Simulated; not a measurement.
# Te: response to strain

Aim: deform Te (equal xy, yz and zx engineering shear strains of +2 %) and compute stress, forces and field gradients with LAPW, PAW and all-electron datasets made for the crystal.

Program: an electronic-structure code. Level of theory: DFT LDA, scalar-relativistic. These are calculated values, not measurements.

**1. Starting point**

Symmetry: C2/m, No. 12, monoclinic system. The conventional cell has a = 8.468 Å, b = 4.742 Å, c = 3.959 Å, α = 90.00°, β = 91.89°, γ = 90.00°. Te (site symmetry m) has 6 Te at 2.99 to 3.25 Å as nearest neighbours. Around Te (site symmetry 2/m) lie 6 Te at 2.99 to 3.10 Å.

Cell or atoms stand a little off a more symmetric structure (R-3m at a tolerance of 0.3 Å), so results at this geometry aren't those of that ideal crystal.

Coordinates:

```cif
data_structure
_symmetry_space_group_name_H-M 'C2/m'
_symmetry_Int_Tables_number 12
_cell_length_a 8.4682
_cell_length_b 4.7424
_cell_length_c 3.9595
_cell_angle_alpha 90.000
_cell_angle_beta 91.888
_cell_angle_gamma 90.000
_cell_volume 158.93
loop_
_atom_site_label
_atom_site_type_symbol
_atom_site_symmetry_multiplicity
_atom_site_Wyckoff_symbol
_atom_site_fract_x
_atom_site_fract_y
_atom_site_fract_z
_atom_site_occupancy
Te1 Te 4 i 0.67600 0.00000 0.67500 1
Te2 Te 2 a 0.00000 0.00000 0.00000 1
```

The file gives the conventional cell by its symmetry; the runs use the cell typed in the input.

Atoms are numbered in the order of the input: Te1, Te2, Te3.

**2. The deformed structure**

Space group C2/m before, P-1 after.

**3. Full-potential LAPW**

input.yaml reads:

```yaml
crystal:
  lattice:
    - [4.210388, -2.328859, 0.018629]
    - [4.257812, 2.413541, 0.066053]
    - [-0.0908765, 0.038269, 3.9560455]
  atoms:
    - { symbol: Te, position: [0.676, 0.676, 0.675] }
    - { symbol: Te, position: [0.324, 0.324, 0.325] }
    - { symbol: Te, position: [0.0, 0.0, 0.0] }
kpoints:
  mp_grid: { grid: [8, 8, 8] }
  band_path:
    path:
      - [0.0, 0.0, 0.0]
      - [0.0, -0.5, 0.0]
      - [0.0, 0.0, -0.5]
      - [0.0, 0.0, 0.0]
      - [0.5, 0.5, 0.0]
      - [0.5, 0.0, -0.5]
      - [0.0, 0.0, 0.0]
      - [0.5, 0.5, -0.5]
      - [0.5, 0.0, 0.0]
    npoints: 5
scf:
  occupations: { method: fermi_dirac, width: 0.05 }
hamiltonian:
  xc: lda
  pseudopotentials: { kind: all_electron, lapw: { basis_error: 0.001 } }
output:
  forces: true
  stress: true
  eigenvalues: true
```

Run with:

```sh
> dft run input.yaml --threads 1 --pin off --max-ram 6144MiB --backend cpu --events-out ev --progress --plain --runs-dir out
```

The log of the run, cut to the lines that bear on the results:

```text
LAPW: plane waves up to 7.314 Å⁻¹, error target 1.0e-3 eV per atom; small_component_spin mean_spin; Te in spheres of 1.508 Å, 24 of its electrons in bands, Dirac shells []
[...]
Pseudopotentials: kind: all_electron
Pseudopotential: Te, LAPW, valence charge 24, Koelling and Harmon's equation, gaussian nucleus
Functional definition: SPW92
[...]
Crystal: 3 atoms, lattice volume = 79.439 Å³
Basis set: ecut = 203.83972345635877 eV, 533 PW (Γ), exchange–correlation at level 2
Bands: 44, of which v1, the nominal top of the filled ones, is band 36 counted from 1 (35 counted from 0)
Symmetry: 2 space group operations
Space group: P-1 (ITA 2), of the structure as read, at distance tolerance 4.3e-5 Å
k-points: 260 of 512
[...]
SCF iter   1: F=—  HF=-554195.043383 eV  |F-HF|=—  |Δ(HF+E_count)|=         —  Δρ=8.47e-3  dr2=3.20e-2  ethr=4.46e-5  ⟨swp⟩=3.1  Hψ=80915  notcnv=0
[...]
the basis was enlarged: its passes take 115.6 KiB over the memory plan, 1 of 1 planned eigensolver slots
[...]
SCF iter   9: F=-554195.029220 eV  HF=-554195.029220 eV  |F-HF|=4.89e-9  |Δ(HF+E_count)|=   6.64e-9  Δρ=3.24e-6  dr2=8.09e-9  ethr=2.06e-10  ⟨swp⟩=2.0  Hψ=33375  notcnv=0
[...]
NSCF: frozen V_eff on 41 k-points
SCF converged after 9 iterations
Free energy (F): -554195.029220 eV
[...]
E sigma→0 (E₀):  -554195.021971 eV
Entropy (-TS):   -0.014496 eV (-4.832 meV/atom)
Fermi energy:    14.885183 eV
[...]
--- Forces (eV/Å), atoms counted from 1 ---
  atom   1  Te    -0.37872465     0.00315648    -0.17332869
  atom   2  Te     0.37872465    -0.00315648     0.17332869
  atom   3  Te     0.00000000     0.00000000     0.00000000
[...]
--- Stress (GPa, compression-positive) ---
        3.758588      -0.425496       0.141993
       -0.425496       4.711974      -0.421974
        0.141993      -0.421974       5.865812
  P = ⅓ Tr σ = 4.7788 GPa (47.788 kbar)
--- Band table (eV; the first three rows and the last of 260) ---
[...]
```

Wall time 2.4 min (1 thread of Arm Neoverse V2, shared host); peak memory 1.1 GiB.

This run gives: pressure 4.78 GPa; no gap; largest force 0.417 eV/Å.

**4. PAW on the default files**

input.yaml reads:

```yaml
crystal:
  lattice:
    - [4.210388, -2.328859, 0.018629]
    - [4.257812, 2.413541, 0.066053]
    - [-0.0908765, 0.038269, 3.9560455]
  atoms:
    - { symbol: Te, position: [0.676, 0.676, 0.675] }
    - { symbol: Te, position: [0.324, 0.324, 0.325] }
    - { symbol: Te, position: [0.0, 0.0, 0.0] }
kpoints:
  mp_grid: { grid: [8, 8, 8] }
scf:
  occupations: { method: fermi_dirac, width: 0.05 }
hamiltonian:
  xc: lda
  pseudopotentials: { kind: paw }
output:
  forces: true
  stress: true
  eigenvalues: true
  efg: { contact_densities: true }
  write_density: true
  write_potential: true
  elf: true
  volumetric_format: npy
```

Run with:

```sh
> dft run input.yaml --threads 1 --pin off --max-ram 6144MiB --backend cpu --events-out ev --progress --plain --runs-dir out
```

The log of the run, cut to the lines that bear on the results:

```text
Te: output.efg is read without spin–orbit coupling, which moves field gradients at and beside such atoms by some per cent and up to a factor of two; PAW files take it under magnetization.noncollinear and magnetization.spin_orbit
[...]
Pseudopotentials: kind: paw
Pseudopotential: Te, paw, valence charge 16, recommended cutoff 420 eV (normal)
Functional definition: SPW92
[...]
Crystal: 3 atoms, lattice volume = 79.439 Å³
Basis set: ecut = 420 eV, 1571 PW (Γ)
Bands: 29, of which v1, the nominal top of the filled ones, is band 24 counted from 1 (23 counted from 0)
Symmetry: 2 space group operations
Space group: P-1 (ITA 2), of the structure as read, at distance tolerance 4.3e-5 Å
k-points: 260 of 512
[...]
SCF iter   1: F=—  HF=-20481.299993 eV  |F-HF|=—  |Δ(HF+E_count)|=         —  Δρ=5.18e-3  dr2=9.25e-3  ethr=1.77e-3  ⟨swp⟩=7.6  Hψ=35054  notcnv=0
[...]
  atom   1  Te    -0.37880942     0.00310591    -0.17323108
  atom   2  Te     0.37880942    -0.00310591     0.17323108
  atom   3  Te     0.00000000     0.00000000     0.00000000
[...]
--- Stress (GPa, compression-positive) ---
        3.718144      -0.426054       0.141873
       -0.426054       4.672732      -0.421664
        0.141873      -0.421664       5.845862
  P = ⅓ Tr σ = 4.7456 GPa (47.456 kbar)
--- PAW observables at the nuclei: V_zz in 10²¹ V/m², potentials from the cell's mean, atoms counted from 1 ---
  atom   1  Te V_zz =   -28.737841   η = 0.2471   by run symmetry: allowed
            electrostatic potential = -8651.246958 V   contact ρ = 1463013.467510 e/Å³
  atom   2  Te V_zz =   -28.737841   η = 0.2471   by run symmetry: allowed
            electrostatic potential = -8651.246958 V   contact ρ = 1463013.467510 e/Å³
  atom   3  Te V_zz =   -32.305615   η = 0.5742   by run symmetry: allowed
            electrostatic potential = -8651.209711 V   contact ρ = 1463016.161184 e/Å³
--- Band table (eV; the first three rows and the last of 260) ---
[...]
```

Run time: 40 s. Hardware: 1 thread of Arm Neoverse V2, shared host; peak memory 0.66 GiB.

Read from it: pressure 4.75 GPa; no gap; largest force 0.417 eV/Å; Vzz Te1 -28.74 (η = 0.25), Te3 -32.3 (η = 0.57) (10²¹ V/m²).

Density in a lattice plane of the grid's cell (edges 4.81 and 3.96 Å, at 0.000 of the third edge), which holds Te.

Values in e/Å³, 10 rows by 12 columns:
```
 9.51  4.67  0.80  0.29  0.14  0.11  0.12  0.12  0.15  0.31  0.84  4.95
 1.28  0.81  0.42  0.21  0.14  0.15  0.17  0.16  0.16  0.22  0.44  0.84
 0.35  0.29  0.19  0.13  0.15  0.20  0.23  0.21  0.16  0.15  0.20  0.30
 0.12  0.11  0.09  0.10  0.15  0.23  0.28  0.24  0.15  0.10  0.09  0.11
 0.07  0.06  0.07  0.09  0.15  0.24  0.29  0.24  0.15  0.09  0.07  0.06
 0.12  0.11  0.09  0.10  0.15  0.24  0.28  0.23  0.15  0.10  0.09  0.11
 0.35  0.30  0.20  0.15  0.16  0.21  0.23  0.20  0.15  0.13  0.19  0.29
 1.28  0.84  0.44  0.22  0.16  0.16  0.17  0.15  0.14  0.21  0.42  0.81
 9.51  4.95  0.84  0.31  0.15  0.12  0.12  0.11  0.14  0.29  0.80  4.67
17.50  9.39  1.28  0.34  0.15  0.10  0.10  0.10  0.15  0.34  1.28  9.39
```
Columns run along the first of these edges and rows up along the second, over one cell in 12 and 10 even steps from the bottom left corner. Atoms in the plane (fractional): Te at (0.00, 0.00).

ELF in the same plane.

Ten even steps from ' ' (0.01) to '@' (0.64):
```
    ..==######++--::::::::::::::--++####**==..  
::::==**##%%##++----------------==++######**==::
****##%%%%%%**==----====++++========**##%%%%##**
%%@@@@@@@@##++----==++++****++======++##%%@@%%%%
@@@@@@%%**==------==++********++==----==**%%@@@@
####**++--::::::--++****####**++==--::::--++**##
--::::........::--++**######**++==::........::::
......    ....::--++**######**++--::....    ....
--::::........::==++**######**++--::........::::
####**++--::::--==++**####****++--::::::--++**##
@@@@@@%%**==----==++********++==------==**%%@@@@
%%%%%%@@%%##++======++****++++==----++##@@@@@@@@
****##%%%%##**========++++====----==**%%%%%%##**
::::==**######++==----------------++##%%##**==::
    ..==**####++--::::::::::::::--++######==..  
++    --**####++--::..........::--++####**--    
```
Columns run along the first of these edges and rows up along the second, over one cell in 24 and 16 even steps from the bottom left corner. Atoms in the plane (fractional): Te at (0.00, 0.00).

Both are smooth fields of the valence electrons: close to the nuclei they are not physical.

The highest ELF values outside the cores: 0.66 beside Te, off the lines to its neighbours, 1.3 Å from Te.

**5. All-electron PAW on datasets made for the crystal**

input.yaml, as its differences from that of step 4:

```diff
@@ -15,3 +15,3 @@
   xc: lda
-  pseudopotentials: { kind: paw }
+  pseudopotentials: { kind: all_electron, datasets: crystal }
 output:
@@ -21,5 +21 @@
   efg: { contact_densities: true }
-  write_density: true
-  write_potential: true
-  elf: true
-  volumetric_format: npy
```

Run with:

```sh
> dft run input.yaml --threads 1 --pin off --max-ram 6144MiB --backend cpu --events-out ev --progress --plain --runs-dir out
```

The log of the run:

```text
hamiltonian.pseudopotentials.datasets: crystal makes datasets for this crystal and solves the spheres of its atoms anew in each pass: cutoff 160.0 eV, the density's 800.0 eV; for an error of 0.50 meV an atom under PBE, 1.5 meV for the cell; an energy difference from a run of another recipe may be off by several times the error for the cell, under r2SCAN by more, where some 0.1 meV an atom stays at smaller errors; Te in spheres of 1.376 Å, 6 of its electrons in bands, 10 on its site; only band paths and densities of states list, in semicore columns, the levels of the semicore shells that are solved separately: 4d of Te
Te: output.efg is read without spin–orbit coupling, which moves field gradients at and beside such atoms by some per cent and up to a factor of two; PAW files take it under magnetization.noncollinear and magnetization.spin_orbit
Engine: dft
Pseudopotentials: kind: all_electron
Pseudopotential: Te, paw, valence charge 16, recommended cutoff 160 eV (normal), Koelling and Harmon's equation, gaussian nucleus
Functional definition: SPW92
  exchange = slater_x
  correlation = pw_c
Crystal: 3 atoms, lattice volume = 79.439 Å³
Basis set: ecut = 160 eV, 363 PW (Γ)
Bands: 13, of which v1, the nominal top of the filled ones, is band 9 counted from 1 (8 counted from 0)
Symmetry: 2 space group operations
Space group: P-1 (ITA 2), of the structure as read, at distance tolerance 4.3e-5 Å
k-points: 260 of 512
Non-local potential: Te, projectors of the file, l = 0: 1, l = 1: 1
PAW form: soft (Blöchl's): semilocal exchange-correlation on the pseudo side does not see the compensation charge
PAW one-centre angular grid: Te, 110 points (default); XC on its mesh's 1857 points in the sphere
Initial density: superposition of atomic densities (neutral atoms: chi_scale 0, normalization atom)
Initial wavefunctions: pseudopotential atomic-orbital guess
Functional: x = slater, c = lda
iter 1 solved again at ethr=3.67e-4 eV; its pass at ethr=1.00e-1 eV (dr2=6.61e-2 eV) is discarded
SCF iter   1: F=—  HF=-554195.067638 eV  |F-HF|=—  |Δ(HF+E_count)|=         —  Δρ=1.04e-2  dr2=5.25e-2  ethr=3.67e-4  ⟨swp⟩=6.8  Hψ=24903  notcnv=0
preconditioner: auto → none  [metal: Δε(μ)=0.005 eV  Ē_g=8.533 eV  σ=0.050 eV  W_gap=0.03  n_scr=8 (ndim 8)  ℏωp=17.7 eV  f_vac=0.000  D(μ)=1.81/eV (n_scr^D=8)  sad-step TF]
SCF iter   2: F=—  HF=-554195.041795 eV  |F-HF|=—  |Δ(HF+E_count)|=   2.58e-2  Δρ=6.07e-3  dr2=1.81e-2  ethr=2.92e-4  ⟨swp⟩=2.3  Hψ=6731  notcnv=0  defer=54
iter 3 solved again at ethr=1.48e-6 eV; its pass at ethr=1.01e-4 eV (dr2=2.66e-4 eV) is discarded
SCF iter   3: F=—  HF=-554195.030060 eV  |F-HF|=—  |Δ(HF+E_count)|=   1.17e-2  Δρ=6.02e-4  dr2=2.54e-4  ethr=1.48e-6  ⟨swp⟩=2.5  Hψ=15936  notcnv=0  defer=30
SCF iter   4: F=—  HF=-554195.029987 eV  |F-HF|=—  |Δ(HF+E_count)|=   7.30e-5  Δρ=3.19e-4  dr2=1.97e-4  ethr=1.41e-6  ⟨swp⟩=3.1  Hψ=7557  notcnv=0  defer=17
SCF iter   5: F=—  HF=-554195.029997 eV  |F-HF|=—  |Δ(HF+E_count)|=   1.00e-5  Δρ=3.33e-4  dr2=2.59e-4  ethr=1.10e-6  ⟨swp⟩=3.0  Hψ=7905  notcnv=0  defer=6
SCF iter   6: F=—  HF=-554195.029925 eV  |F-HF|=—  |Δ(HF+E_count)|=   7.23e-5  Δρ=1.95e-5  dr2=2.37e-7  ethr=1.10e-6  ⟨swp⟩=2.9  Hψ=6263  notcnv=0  defer=3
SCF iter   7: F=—  HF=-554195.029925 eV  |F-HF|=—  |Δ(HF+E_count)|=   4.00e-7  Δρ=1.13e-5  dr2=1.70e-7  ethr=1.32e-9  ⟨swp⟩=4.0  Hψ=9530  notcnv=0  defer=2
SCF iter   8: F=-554195.029925 eV  HF=-554195.029925 eV  |F-HF|=1.55e-8  |Δ(HF+E_count)|=   6.12e-8  Δρ=3.96e-6  dr2=1.82e-8  ethr=9.42e-10  ⟨swp⟩=3.0  Hψ=6317  notcnv=0  defer=2
SCF 1 converged in 8 iterations: F = -554195.029928 eV  dr2 = 1.82e-8
  Residual-converged pass: ⟨swp⟩=3.2  Hψ=7945  notcnv=0  max |occ|·‖R‖ = 6.5e-6 eV (tolerance 6.5e-6 eV)  dr2=1.80e-8  dr2_onsite=1.28e-8  max |Δocc| = 2.9e-9
SCF converged after 8 iterations
Free energy (F): -554195.029928 eV
Harris-Foulkes:  -554195.029928 eV  (|F-HF|=1.55e-8)
Internal energy: -554195.015432 eV  (E = F + TS)
E sigma→0 (E₀):  -554195.022680 eV
Entropy (-TS):   -0.014496 eV (-4.832 meV/atom)
Past the cutoff: the bands carry plane waves up to 1.75 times it, of which those up to 1.5 times it add -0.000194 eV an atom, each by itself; the spheres take 0.000081 eV an atom off the energy for waves past 1.75 times it
By the cutoff:   a pressure is off by up to 0.005 GPa (1.2 times the spheres' own share and the shells' term, over an atom's volume, and 0.004 GPa: a bound that held against runs at twice the plane waves)
Past the cutoffs: a stress includes 0.0020 GPa for waves and charges beyond them, in addition to the slope of what the spheres take
In the spheres:  the bands' charges fall short by 7.5e-7 e at most (sound up to 1e-3), those of shells solved beside the bands by 3.3e-7 e (sound up to 5e-4)
Fermi energy:    14.885235 eV
--- Per-component energies (eV) ---
  The terms above E_closure are by the made datasets' own strengths, without shells solved beside the bands.
--- Forces (eV/Å), atoms counted from 1 ---
  atom   1  Te    -0.37873567     0.00317719    -0.17338535
  atom   2  Te     0.37873567    -0.00317719     0.17338535
  atom   3  Te     0.00000000     0.00000000     0.00000000
  max |Σ_I F_I| component: 0.00e0 eV/Å
--- Stress (GPa, compression-positive) ---
        3.755719      -0.425450       0.141908
       -0.425450       4.709143      -0.421978
        0.141908      -0.421978       5.861913
  P = ⅓ Tr σ = 4.7756 GPa (47.756 kbar)
  It holds what live shells' own plane waves past their cutoff add
--- PAW observables at the nuclei: V_zz in 10²¹ V/m², potentials from the cell's mean, atoms counted from 1 ---
  atom   1  Te V_zz =   -28.789378   η = 0.2464   by run symmetry: allowed
            electrostatic potential = -8647.043877 V   contact ρ = 1462818.396646 e/Å³
  atom   2  Te V_zz =   -28.789378   η = 0.2464   by run symmetry: allowed
            electrostatic potential = -8647.043877 V   contact ρ = 1462818.396646 e/Å³
  atom   3  Te V_zz =   -32.363391   η = 0.5727   by run symmetry: allowed
            electrostatic potential = -8647.005431 V   contact ρ = 1462821.065699 e/Å³
--- Band table (eV; the first three rows and the last of 260) ---
  k-point 0: bands = ["0.0210", "5.1925", "5.2221", "10.2277", "10.4164", "10.9503", "11.0109", "12.7226", "13.0078", "16.4241", "17.8722", "18.0226", "20.7082"]
  k-point 1: bands = ["0.1478", "4.5683", "5.7239", "10.2854", "10.5016", "11.0863", "11.1488", "11.9363", "13.7428", "15.7803", "17.1708", "17.3380", "19.8780"]
  k-point 2: bands = ["0.5226", "3.7631", "6.1683", "10.4413", "10.7059", "11.3530", "11.5573", "11.6403", "13.8041", "14.4820", "15.8181", "16.0002", "18.9919"]
  k-point 259: bands = ["2.6536", "3.3280", "3.6538", "7.9966", "10.7936", "10.8488", "11.0025", "11.1434", "16.4573", "16.4649", "16.9786", "17.6579", "21.8265"]
  guard bands above this table: 0 of the run's 13 bands, where the rule asks 2: the bands that hold charge and the lowest empty level above them stay in the table. A level can be missing at the table's top as with no guard band: raise scf.n_extra_bands
```

Wall time 23 s (1 thread of Arm Neoverse V2, shared host); peak memory 0.65 GiB.

Read from it: pressure 4.78 GPa; no gap; largest force 0.417 eV/Å; Vzz Te1 -28.79 (η = 0.25), Te3 -32.4 (η = 0.57) (10²¹ V/m²).

**6. Side by side**

Stress (GPa, compression positive):

```csv
method,xx,yy,zz,yz,xz,xy
LAPW,3.76,4.71,5.87,-0.42,0.14,-0.43
PAW,3.72,4.67,5.85,-0.42,0.14,-0.43
crystal datasets,3.76,4.71,5.86,-0.42,0.14,-0.43
```

Forces (eV/Å):

```csv
atom,LAPW x,LAPW y,LAPW z,PAW x,PAW y,PAW z,crystal datasets x,crystal datasets y,crystal datasets z
Te1,-0.379,0.003,-0.173,-0.379,0.003,-0.173,-0.379,0.003,-0.173
Te2,0.379,-0.003,0.173,0.379,-0.003,0.173,0.379,-0.003,0.173
Te3,0.000,0.000,0.000,0.000,0.000,0.000,0.000,0.000,0.000
```

```
          method  pressure (GPa)  largest force (eV/Å)  Vzz Te1 (10²¹ V/m²)  Vzz Te3 (10²¹ V/m²)  SCF cycles, all passes
            LAPW            4.78                 0.417                    –                    –                       9
             PAW            4.75                 0.417               -28.74               -32.31                       8
crystal datasets            4.78                 0.417               -28.79               -32.36                       8
```

**7. Summary of results**

| quantity | value |
| --- | --- |
| pressure | LAPW 4.78, PAW 4.75, crystal datasets 4.78 GPa |
| largest shear or deviatoric stress (LAPW) | 1.09 GPa |

In words: The largest part of the stress beyond the pressure is 1.09 GPa in size, in the zz component; the atoms are carried along and not relaxed. No run of the undeformed cell stands beside it, so the pressure holds what the given cell had before the change. PAW: stress within 0.04 GPa of LAPW, forces within 1 meV/Å. Crystal datasets: stress within 0.01 GPa of LAPW, forces within 1 meV/Å. Spin-orbit coupling is left out, though the cell holds Te; in elements this heavy it can shift bands and gaps by tenths of an eV.
